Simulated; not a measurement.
# Ir (100): what the settings of a slab run do

How much do vacuum, thickness, mesh, cutoff and the like matter for a slab of Ir (100)? Settings are changed run by run, sound or not.

Program: an electronic-structure code. Level of theory: DFT PBE, scalar-relativistic, plane waves, PAW. These are calculated values, not measurements.

2 further runs of the same task are left out: 2 set aside as unsound or not needed.

## 1. Starting point

Symmetry: P4/nmm, No. 129, tetragonal system. Conventional cell: a = 2.737 Å, b = 2.737 Å, c = 24.677 Å, α = 90.00°, β = 90.00°, γ = 90.00°. Ir (site symmetry 4mm) is surrounded by 8 Ir at 2.74 Å. Ir (site symmetry 4mm) is surrounded by 12 Ir at 2.74 Å.

Structure file:

```xyz
6
Lattice="2.7370 0.0000 0.0000 0.0000 2.7370 0.0000 0.0000 0.0000 24.6766" Properties=species:S:1:pos:R:3 pbc="T T T"
Ir    1.3685    1.3685    7.5000
Ir    0.0000    0.0000    9.4353
Ir    1.3685    1.3685   11.3707
Ir    0.0000    0.0000   13.3060
Ir    1.3685    1.3685   15.2413
Ir    0.0000    0.0000   17.1766
```

It is a (100) slab, 9.7 Å thick as cut, with 15 Å of vacuum; its outer planes are Ir (top) and Ir (bottom), with the atoms at the bulk's places. The base run, made before with the input below, converged in 9 cycles: energy -71609.0765 eV, largest force 0.953 eV/Å, work function 5.55 eV.

input.yaml reads:

```yaml
crystal:
  lattice:
    - [2.7369678023, 0.0, 0.0]
    - [0.0, 2.7369678023, 0.0]
    - [0.0, 0.0, 24.6766424644]
  atoms:
    - { symbol: Ir, position: [0.5, 0.5, 0.3039311369] }
    - { symbol: Ir, position: [0.0, 0.0, 0.3823586822] }
    - { symbol: Ir, position: [0.5, 0.5, 0.4607862274] }
    - { symbol: Ir, position: [0.0, 0.0, 0.5392137726] }
    - { symbol: Ir, position: [0.5, 0.5, 0.6176413178] }
    - { symbol: Ir, position: [0.0, 0.0, 0.6960688631] }
basis:
  ecutwfc: 420
kpoints:
  mp_grid: { grid: [13, 13, 1] }
hamiltonian:
  xc: pbe
scf:
  occupations: { method: gaussian, width: 0.1 }
output:
  forces: true
  stress: true
  eigenvalues: true
  write_density: true
  write_potential: true
  elf: true
  volumetric_format: npy
efield:
  axis: 3
  dipole_correction: true
  ramp_width: 0.04
```

## 2. Setting: isolated along c

The sheet is isolated along c: the input cuts the Coulomb interaction between periodic copies.

Edit input.yaml of step 1 so:

```diff
@@ -12,2 +12,3 @@
     - { symbol: Ir, position: [0.0, 0.0, 0.6960688631] }
+  periodic: [true, true, false]
 basis:
@@ -24,9 +25 @@
   eigenvalues: true
-  write_density: true
-  write_potential: true
-  elf: true
-  volumetric_format: npy
-efield:
-  axis: 3
-  dipole_correction: true
-  ramp_width: 0.04
```

Command:

```bash
$ dft run input.yaml --threads 1 --pin off --max-ram 2560MiB --backend cpu --events-out ev --progress --plain --runs-dir out
```

Standard output (excerpt; [...] marks lines left out):

```text
[...]
SCF converged after 9 iterations
Free energy (F): -71609.093943 eV
[...]
E sigma→0 (E₀):  -71609.076464 eV
Entropy (-TS):   -0.034957 eV (-5.826 meV/atom)
Fermi energy:    -5.554325 eV
[...]
--- Forces (eV/Å), atoms counted from 1 ---
  atom   1  Ir     0.00000000     0.00000000     0.95274929
  atom   2  Ir     0.00000000     0.00000000    -0.87710607
  atom   3  Ir     0.00000000     0.00000000    -0.31013607
  atom   4  Ir     0.00000000     0.00000000     0.31013607
  atom   5  Ir     0.00000000     0.00000000     0.87710607
  atom   6  Ir     0.00000000     0.00000000    -0.95274929
[...]
--- 2D stress c σ (N/m, compression-positive) ---
      -11.885233       0.000000       0.000000
        0.000000     -11.885233       0.000000
        0.000000       0.000000       0.000000
  P = ½ c Tr σ = -11.8852 N/m
--- Band table (eV; the first three rows and the last of 28) ---
[...]
```

It took 39 s on 1 thread of Arm Neoverse V2, shared host; peak memory 0.7 GiB.

Read from this run: work function 5.55 eV.

## 3. Try: functional PBEsol

A dipole layer in the vacuum cancels the field that periodic copies would set up if the slab's two faces differ.

Edit input.yaml of step 2 so:

```diff
@@ -12,3 +12,2 @@
     - { symbol: Ir, position: [0.0, 0.0, 0.6960688631] }
-  periodic: [true, true, false]
 basis:
@@ -18,3 +17,3 @@
 hamiltonian:
-  xc: pbe
+  xc: pbesol
 scf:
@@ -25 +24,9 @@
   eigenvalues: true
+  write_density: true
+  write_potential: true
+  elf: true
+  volumetric_format: npy
+efield:
+  axis: 3
+  dipole_correction: true
+  ramp_width: 0.04
```

Command:

```bash
$ dft run input.yaml --threads 1 --pin off --max-ram 2560MiB --backend cpu --events-out ev --progress --plain --runs-dir out
```

Standard output (excerpt; [...] marks lines left out):

```text
Warning: RAYON_NUM_THREADS=1 ignored (pool sized by the plan → 1); use --threads N
[...]
Pseudopotentials: kind: paw
Pseudopotential: Ir, paw, valence charge 17, recommended cutoff 420 eV (normal), Ir.paw
Functional definition: PBEsol
[...]
Crystal: 6 atoms, lattice volume = 184.853 Å³
Basis set: ecut = 420 eV, 3679 PW (Γ), exchange–correlation on 40×40×360 points (8 copies of the dense FFT grid, shifted against one another)
Bands: 62, of which v1, the nominal top of the filled ones, is band 51 counted from 1 (50 counted from 0)
Symmetry: 8 space group operations
k-points: 28 of 169
[...]
SCF iter   1: F=—  HF=-70790.938602 eV  |F-HF|=—  |Δ(HF+E_count)|=         —  Δρ=1.37e-2  dr2=5.01e0  ethr=1.77e-3  p=0.000 e·Å  D=1.13e-13 V/Å  ΔV_dip=-0.00 eV  dr2_dipole=4.18e-7  V_vac-E_F(+/−)=5.21/5.21 eV  ⟨swp⟩=7.5  Hψ=7308  notcnv=0  defer=10
[...]
WARN: The output density's exchange-correlation potential varies sharply where the density is thin. Do not read a vacuum level from v_tot or v_xc, or from such a field of the output density. On a cell that repeats whose density bears no net charge and no dipole along the vacuum's axis use [...]
SCF converged after 9 iterations
Free energy (F): -70790.842912 eV
[...]
E sigma→0 (E₀):  -70790.825418 eV
Entropy (-TS):   -0.034988 eV (-5.831 meV/atom)
Fermi energy:    8.650809 eV
Dipole field:    D = 0.000002 V/Å  (p = 0.000002 e·Å, saw-weighted, corrected)
Work function:   Φ+ = 5.6751 eV   Φ− = 5.6751 eV
Levels:          The Fermi level and band energies are counted from a zero that moves with the ramp; work functions are not
[...]
--- Forces (eV/Å), atoms counted from 1 ---
  atom   1  Ir    -0.00000000     0.00000000     1.47852369
  atom   2  Ir     0.00000000     0.00000000    -0.87636107
  atom   3  Ir     0.00000000     0.00000000    -0.31389473
  atom   4  Ir    -0.00000000     0.00000000     0.31389481
  atom   5  Ir    -0.00000000     0.00000000     0.87636087
  atom   6  Ir     0.00000000     0.00000000    -1.47852397
[...]
--- Stress (GPa, compression-positive) ---
       -9.958870       0.000000      -0.000000
        0.000000      -9.958870       0.000000
       -0.000000       0.000000      -7.464382
  P = ⅓ Tr σ = -9.1274 GPa (-91.274 kbar)
--- Band table (eV; the first three rows and the last of 28) ---
[...]
```

It took 40 s on 1 thread of Arm Neoverse V2, shared host; peak memory 0.49 GiB.

Read from this run: work function 5.68 eV.

## 4. Setting: at most 5 SCF cycles

Edit input.yaml of step 3 so:

```diff
@@ -17,5 +17,6 @@
 hamiltonian:
-  xc: pbesol
+  xc: pbe
 scf:
   occupations: { method: gaussian, width: 0.1 }
+  max_iter: 5
 output:
@@ -24,6 +25,2 @@
   eigenvalues: true
-  write_density: true
-  write_potential: true
-  elf: true
-  volumetric_format: npy
 efield:
```

Command:

```bash
$ dft run input.yaml --threads 1 --pin off --max-ram 2560MiB --backend cpu --events-out ev --progress --plain --runs-dir out
```

Standard output:

```text
Warning: RAYON_NUM_THREADS=1 ignored (pool sized by the plan → 1); use --threads N
Engine: dft, aarch64-unknown-linux-gnu
[... 2 set-up lines as earlier in the session ...]
Functional definition: PBE
  parameter kappa = 0.804
  parameter beta = 0.06672455060314922
  exchange = pbe_x(kappa = kappa, mu = beta*pi^2/3)
  correlation = pbe_c(beta = beta)
Crystal: 6 atoms, lattice volume = 184.853 Å³
Basis set: ecut = 420 eV, 3679 PW (Γ), exchange–correlation on 40×40×360 points (8 copies of the dense FFT grid, shifted against one another)
Bands: 62, of which v1, the nominal top of the filled ones, is band 51 counted from 1 (50 counted from 0)
[... 1 set-up line as earlier in the session ...]
k-points: 28 of 169
Non-local potential: Ir, projectors of the file, l = 0: 3, l = 1: 2, l = 2: 2, l = 3: 1
PAW form: soft (Blöchl's): semilocal exchange-correlation on the pseudo side does not see the compensation charge
PAW one-centre angular grid: Ir, 590 points (default); XC on 64 Gauss nodes
Initial density: superposition of atomic densities (neutral atoms: chi_scale 0, normalization atom), corrected by the library's trained network
Initial wavefunctions: pseudopotential atomic-orbital guess
Functional: x = pbe(κ = 0.804, μ = 0.2195149727645171), c = pbe(β = 0.06672455060314922)
SCF iter   1: F=—  HF=-71609.184101 eV  |F-HF|=—  |Δ(HF+E_count)|=         —  Δρ=1.35e-2  dr2=5.36e0  ethr=1.77e-3  p=0.000 e·Å  D=1.13e-13 V/Å  ΔV_dip=-0.00 eV  dr2_dipole=1.17e-9  V_vac-E_F(+/−)=5.08/5.08 eV  ⟨swp⟩=7.6  Hψ=7395  notcnv=0  defer=9
efield: sawtooth ramp at fractional position 0.9800 (placed from the atoms, in the widest stretch of the axis that holds none; the zero of the levels goes with the place), width 0.0400; the density the first Hamiltonian is built on has a dipole p = 0.000 e·Å; the dipole correction subtracts the counter field D = 1.13e-13 V/Å, which shifts the + side's vacuum level by -0.00 eV against the − side's; the planar-averaged density in the ramp window peaks in size at 3.6e-5 e/Å³
preconditioner: auto → LDOS  [metal: Δε(μ)=0.016 eV  Ē_g=6.298 eV  σ=0.100 eV  W_gap=0.09  n_scr=46 (ndim 8)  ℏωp=20.1 eV  f_vac=0.472  D(μ)=7.46/eV (n_scr^D=64)  β→1.0]
SCF iter   2: F=—  HF=-71609.096675 eV  |F-HF|=—  |Δ(HF+E_count)|=   8.74e-2  Δρ=3.92e-3  dr2=3.60e-2  ethr=1.77e-3  p=0.000 e·Å  D=3.90e-6 V/Å  ΔV_dip=-0.00 eV  dr2_dipole=4.52e-8  V_vac-E_F(+/−)=5.45/5.45 eV  ⟨swp⟩=1.6  Hψ=2052  notcnv=0  defer=65
SCF iter   3: F=—  HF=-71609.100572 eV  |F-HF|=—  |Δ(HF+E_count)|=   3.90e-3  Δρ=2.92e-3  dr2=3.08e-2  ethr=3.53e-5  p=-0.000 e·Å  D=-2.97e-6 V/Å  ΔV_dip=0.00 eV  dr2_dipole=2.38e-8  V_vac-E_F(+/−)=5.45/5.45 eV  ⟨swp⟩=9.8  Hψ=12982  notcnv=0
SCF iter   4: F=—  HF=-71609.094040 eV  |F-HF|=—  |Δ(HF+E_count)|=   6.53e-3  Δρ=4.65e-4  dr2=7.40e-4  ethr=3.02e-5  p=-0.000 e·Å  D=-2.50e-7 V/Å  ΔV_dip=0.00 eV  dr2_dipole=6.92e-9  V_vac-E_F(+/−)=5.50/5.50 eV  ⟨swp⟩=7.5  Hψ=10730  notcnv=0
SCF iter   5: F=—  HF=-71609.093990 eV  |F-HF|=—  |Δ(HF+E_count)|=   5.00e-5  Δρ=1.93e-4  dr2=2.02e-4  ethr=7.25e-7  p=-0.000 e·Å  D=-4.78e-7 V/Å  ΔV_dip=0.00 eV  dr2_dipole=1.33e-9  V_vac-E_F(+/−)=5.53/5.53 eV  ⟨swp⟩=6.0  Hψ=8005  notcnv=0
Error: did not converge after 5 iterations: dr2 = 2.02e-4 (threshold 1.00e-7), under the density mixer `msr1`, which `scf.mixing.algorithm: auto` chose by the deck's other keys (type `scf.mixing.algorithm: msr1` to keep it); raise `scf.max_iter`, which need not help a stalled SCF, or adjust the mixing (`scf.mixing`) or, under a smearing, its width (`scf.occupations.width`, in either direction: another width is another result); this SCF holds its density and magnetisation to the symmetry operations that it keeps, and cannot end on a state that breaks one of them: if the state sought breaks one, re-run with `crystal.symmetry.detect: false`, without `crystal.symmetry.time_reversal: true`, on a non-collinear deck whose state breaks time reversal, with `crystal.symmetry.time_reversal: false` beside it (there exact exchange or a DFT+U term alone can polarise the run; a magnetic state wants starting moments), where the deck allows it (that run may end on another state, and need not converge either); this run sums exchange and correlation on more points than the dense box has (`basis.xc_grid`), where a deck that converges on the dense box may not converge: try another level (where the key is left out runs that use forces, runs that use the stress, dielectric runs by a finite field, finite-displacement phonons, runs of phonons.displacement_patterns under a GGA or a meta-GGA, phonons by method: dfpt, dielectric runs by the response, runs on support functions, runs on PAW files under a meta-GGA or a hybrid on one, runs at kind: all_electron or under a hybrid on a GGA, runs under a text's formulas of a gradient, and runs on PAW files that evaluate rPW86 or Becke's exchange or LYP's correlation can take a finer level, which can go by the root key accuracy; a number is taken as typed), or, where it is served, `1`, the dense box, on which forces and the stress change with where the atoms sit on the grid; a lower level also moves a field's Born charges, by the response (dielectric, § Limitations, in the input reference) or by a finite field; under a meta-GGA, try another mixer (`scf.mixing.algorithm: anderson` or `broyden`); mind that the stability of the state on which such a run converges can go unchecked at the default of `scf.lower_state_search`; see `basis.xc_grid`, Limitations — the other mixer that `auto` picks from is left to try (`scf.mixing.algorithm: broyden`); it can need more iterations, either can converge an SCF that the other leaves open, and the two can end on different states; the input reference at `scf.mixing.algorithm` says more, and from which start to try it
```

Run time: 27 s. Hardware: 1 thread of Arm Neoverse V2, shared host; peak memory 0.46 GiB.

The run did not end at a result.

## 5. Setting: the slab 1 repeat of the bulk cell thinner

input.yaml reads:

```yaml
crystal:
  lattice:
    - [2.7369678023, 0.0, 0.0]
    - [0.0, 2.7369678023, 0.0]
    - [0.0, 0.0, 22.7413139715]
  atoms:
    - { symbol: Ir, position: [0.5, 0.5, 0.329796247] }
    - { symbol: Ir, position: [0.0, 0.0, 0.4148981235] }
    - { symbol: Ir, position: [0.5, 0.5, 0.5] }
    - { symbol: Ir, position: [0.0, 0.0, 0.5851018765] }
    - { symbol: Ir, position: [0.5, 0.5, 0.670203753] }
basis:
  ecutwfc: 420
kpoints:
  mp_grid: { grid: [13, 13, 1] }
hamiltonian:
  xc: pbe
scf:
  occupations: { method: gaussian, width: 0.1 }
output:
  forces: true
  stress: true
  eigenvalues: true
  write_density: true
  write_potential: true
  elf: true
  volumetric_format: npy
efield:
  axis: 3
  dipole_correction: true
  ramp_width: 0.04
```

Command:

```bash
$ dft run input.yaml --threads 1 --pin off --max-ram 2560MiB --backend cpu --events-out ev --progress --plain --runs-dir out
```

Standard output (excerpt; [...] marks lines left out):

```text
Warning: RAYON_NUM_THREADS=1 ignored (pool sized by the plan → 1); use --threads N
[...]
[... 3 set-up lines as earlier in the session ...]
[...]
Crystal: 5 atoms, lattice volume = 170.355 Å³
Basis set: ecut = 420 eV, 3409 PW (Γ), exchange–correlation on 40×40×320 points (8 copies of the dense FFT grid, shifted against one another)
Bands: 51, of which v1, the nominal top of the filled ones, is band 43 counted from 1 (42 counted from 0)
[... 1 set-up line as earlier in the session ...]
k-points: 28 of 169
[...]
SCF iter   1: F=—  HF=-59673.805373 eV  |F-HF|=—  |Δ(HF+E_count)|=         —  Δρ=1.06e-2  dr2=2.16e0  ethr=1.77e-3  p=-0.000 e·Å  D=-4.11e-14 V/Å  ΔV_dip=0.00 eV  dr2_dipole=2.49e-7  V_vac-E_F(+/−)=5.10/5.10 eV  ⟨swp⟩=8.0  Hψ=6126  notcnv=0
[...]
WARN: The output density's exchange-correlation potential varies sharply where the density is thin. Do not read a vacuum level from v_tot or v_xc, or from such a field of the output density. On a cell that repeats whose density bears no net charge and no dipole along the vacuum's axis use [...]
SCF converged after 8 iterations
Free energy (F): -59673.752889 eV
[...]
E sigma→0 (E₀):  -59673.738766 eV
Entropy (-TS):   -0.028245 eV (-5.649 meV/atom)
Fermi energy:    7.433335 eV
Dipole field:    D = -0.000001 V/Å  (p = -0.000001 e·Å, saw-weighted, corrected)
Work function:   Φ+ = 5.5453 eV   Φ− = 5.5453 eV
Levels:          The Fermi level and band energies are counted from a zero that moves with the ramp; work functions are not
[...]
--- Forces (eV/Å), atoms counted from 1 ---
  atom   1  Ir     0.00000000     0.00000000     1.05063764
  atom   2  Ir     0.00000000     0.00000000    -1.12667693
  atom   3  Ir     0.00000000     0.00000000    -0.00000019
  atom   4  Ir     0.00000000     0.00000000     1.12667704
  atom   5  Ir    -0.00000000     0.00000000    -1.05063729
[...]
--- Stress (GPa, compression-positive) ---
       -5.023480       0.000000       0.000000
        0.000000      -5.023480       0.000000
        0.000000       0.000000      -3.548085
  P = ⅓ Tr σ = -4.5317 GPa (-45.317 kbar)
--- Band table (eV; the first three rows and the last of 28) ---
[...]
```

Wall time 27 s (1 thread of Arm Neoverse V2, shared host); peak memory 0.43 GiB.

Read from this run: work function 5.55 eV.

## 6. Setting: vacuum of 3 Å

input.yaml reads:

```yaml
crystal:
  lattice:
    - [2.7369678023, 0.0, 0.0]
    - [0.0, 2.7369678023, 0.0]
    - [0.0, 0.0, 12.6766424644]
  atoms:
    - { symbol: Ir, position: [0.5, 0.5, 0.118327862] }
    - { symbol: Ir, position: [0.0, 0.0, 0.2709967172] }
    - { symbol: Ir, position: [0.5, 0.5, 0.4236655724] }
    - { symbol: Ir, position: [0.0, 0.0, 0.5763344276] }
    - { symbol: Ir, position: [0.5, 0.5, 0.7290032828] }
    - { symbol: Ir, position: [0.0, 0.0, 0.881672138] }
basis:
  ecutwfc: 420
kpoints:
  mp_grid: { grid: [13, 13, 1] }
hamiltonian:
  xc: pbe
scf:
  occupations: { method: gaussian, width: 0.1 }
  max_iter: 73
output:
  forces: true
  stress: true
  eigenvalues: true
efield:
  axis: 3
  dipole_correction: true
  ramp_width: 0.04
```

Command:

```bash
$ dft run input.yaml --threads 1 --pin off --max-ram 2560MiB --backend cpu --events-out ev --progress --plain --runs-dir out
```

Standard output (excerpt; [...] marks lines left out):

```text
Warning: RAYON_NUM_THREADS=1 ignored (pool sized by the plan → 1); use --threads N
[...]
[... 3 set-up lines as earlier in the session ...]
[...]
Crystal: 6 atoms, lattice volume = 94.961 Å³
Basis set: ecut = 420 eV, 1911 PW (Γ), exchange–correlation on 40×40×180 points (8 copies of the dense FFT grid, shifted against one another)
Bands: 62, of which v1, the nominal top of the filled ones, is band 51 counted from 1 (50 counted from 0)
[... 1 set-up line as earlier in the session ...]
k-points: 28 of 169
[...]
SCF iter   1: F=—  HF=-71610.235393 eV  |F-HF|=—  |Δ(HF+E_count)|=         —  Δρ=1.95e-2  dr2=4.44e0  ethr=1.77e-3  p=0.000 e·Å  D=1.45e-13 V/Å  ΔV_dip=-0.00 eV  dr2_dipole=4.42e-8  V_vac-E_F(+/−)=-9.57/-6.79 eV  ⟨swp⟩=5.3  Hψ=5770  notcnv=0  defer=11
[...]
WARN: efield: at this solve's end the planar-averaged density reaches 1.38e0 e/Å³ inside the ramp window [0.9011, 0.0989] (bound 1e-5 e/Å³); the window's nearer edge stands 0.25 Å from this solve's nearest atom along the axis. Its work functions, free energy, forces, stress, dipole, [...]
E sigma→0 (E₀):  -71610.140243 eV
Entropy (-TS):   -0.024734 eV (-4.122 meV/atom)
Fermi energy:    22.428387 eV
Dipole field:    D = 0.000550 V/Å  (p = 0.000289 e·Å, saw-weighted, corrected)
Work function:   Φ+ = -9.3285 eV (in doubt: plateau slope 2.9e1 eV/Å)   Φ− = -6.5142 eV (in doubt: plateau slope 2.9e1 eV/Å)
Levels:          The Fermi level and band energies are counted from a zero that moves with the ramp; work functions are not
Vacuum region:   at the solve's end the planar-averaged density reaches 1.38e0 e/Å³ inside the ramp window [0.9011, 0.0989] (bound 1e-5 e/Å³)
[...]
--- Forces (eV/Å), atoms counted from 1 ---
  atom   1  Ir    -0.00000000     0.00000000    -0.39848310
  atom   2  Ir    -0.00000000     0.00000000    -0.86654327
  atom   3  Ir    -0.00000000    -0.00000000    -0.32557947
  atom   4  Ir     0.00000000     0.00000000     0.32554381
  atom   5  Ir     0.00000000    -0.00000000     0.86658341
  atom   6  Ir     0.00000000    -0.00000000     0.39227971
[...]
--- Stress (GPa, compression-positive) ---
       -7.595899      -0.000000       0.000000
       -0.000000      -7.595899      -0.000000
        0.000000      -0.000000     -12.638579
  P = ⅓ Tr σ = -9.2768 GPa (-92.768 kbar)
--- Band table (eV; the first three rows and the last of 28) ---
[...]
```

Wall time 14 s (1 thread of Arm Neoverse V2, shared host); peak memory 0.37 GiB.

From the log: work function -9.33 eV (top face), -6.51 eV (bottom face). The log marks the vacuum level as in doubt, so these levels are not sound.

## 7. Setting: occupations gaussian 0.5 eV

input.yaml reads:

```yaml
crystal:
  lattice:
    - [2.7369678023, 0.0, 0.0]
    - [0.0, 2.7369678023, 0.0]
    - [0.0, 0.0, 24.6766424644]
  atoms:
    - { symbol: Ir, position: [0.5, 0.5, 0.3039311369] }
    - { symbol: Ir, position: [0.0, 0.0, 0.3823586822] }
    - { symbol: Ir, position: [0.5, 0.5, 0.4607862274] }
    - { symbol: Ir, position: [0.0, 0.0, 0.5392137726] }
    - { symbol: Ir, position: [0.5, 0.5, 0.6176413178] }
    - { symbol: Ir, position: [0.0, 0.0, 0.6960688631] }
basis:
  ecutwfc: 420
kpoints:
  mp_grid: { grid: [13, 13, 1] }
hamiltonian:
  xc: pbe
scf:
  occupations: { method: gaussian, width: 0.5 }
output:
  forces: true
  stress: true
  eigenvalues: true
efield:
  axis: 3
  dipole_correction: true
  ramp_width: 0.04
```

Command:

```bash
$ dft run input.yaml --threads 1 --pin off --max-ram 2560MiB --backend cpu --events-out ev --progress --plain --runs-dir out
```

Standard output (excerpt; [...] marks lines left out):

```text
[...]
SCF converged after 9 iterations
Free energy (F): -71609.503370 eV
[...]
E sigma→0 (E₀):  -71609.050190 eV
Entropy (-TS):   -0.906359 eV (-151.060 meV/atom)
Fermi energy:    8.815951 eV
Dipole field:    D = 0.000001 V/Å  (p = 0.000001 e·Å, saw-weighted, corrected)
Work function:   Φ+ = 5.5227 eV   Φ− = 5.5227 eV
Levels:          The Fermi level and band energies are counted from a zero that moves with the ramp; work functions are not
[...]
--- Forces (eV/Å), atoms counted from 1 ---
  atom   1  Ir    -0.00000000     0.00000000     0.87723369
  atom   2  Ir     0.00000000     0.00000000    -0.87909826
  atom   3  Ir    -0.00000000     0.00000000    -0.17220318
  atom   4  Ir     0.00000000     0.00000000     0.17220320
  atom   5  Ir    -0.00000000     0.00000000     0.87909811
  atom   6  Ir    -0.00000000     0.00000000    -0.87723390
[...]
--- Stress (GPa, compression-positive) ---
       -3.983253       0.000000       0.000000
        0.000000      -3.983253       0.000000
        0.000000       0.000000      -2.645274
  P = ⅓ Tr σ = -3.5373 GPa (-35.373 kbar)
--- Band table (eV; the first three rows and the last of 28) ---
[...]
```

It took 24 s on 1 thread of Arm Neoverse V2, shared host; peak memory 0.5 GiB.

Read from this run: work function 5.52 eV.

(Continued in part 2 of 2.)
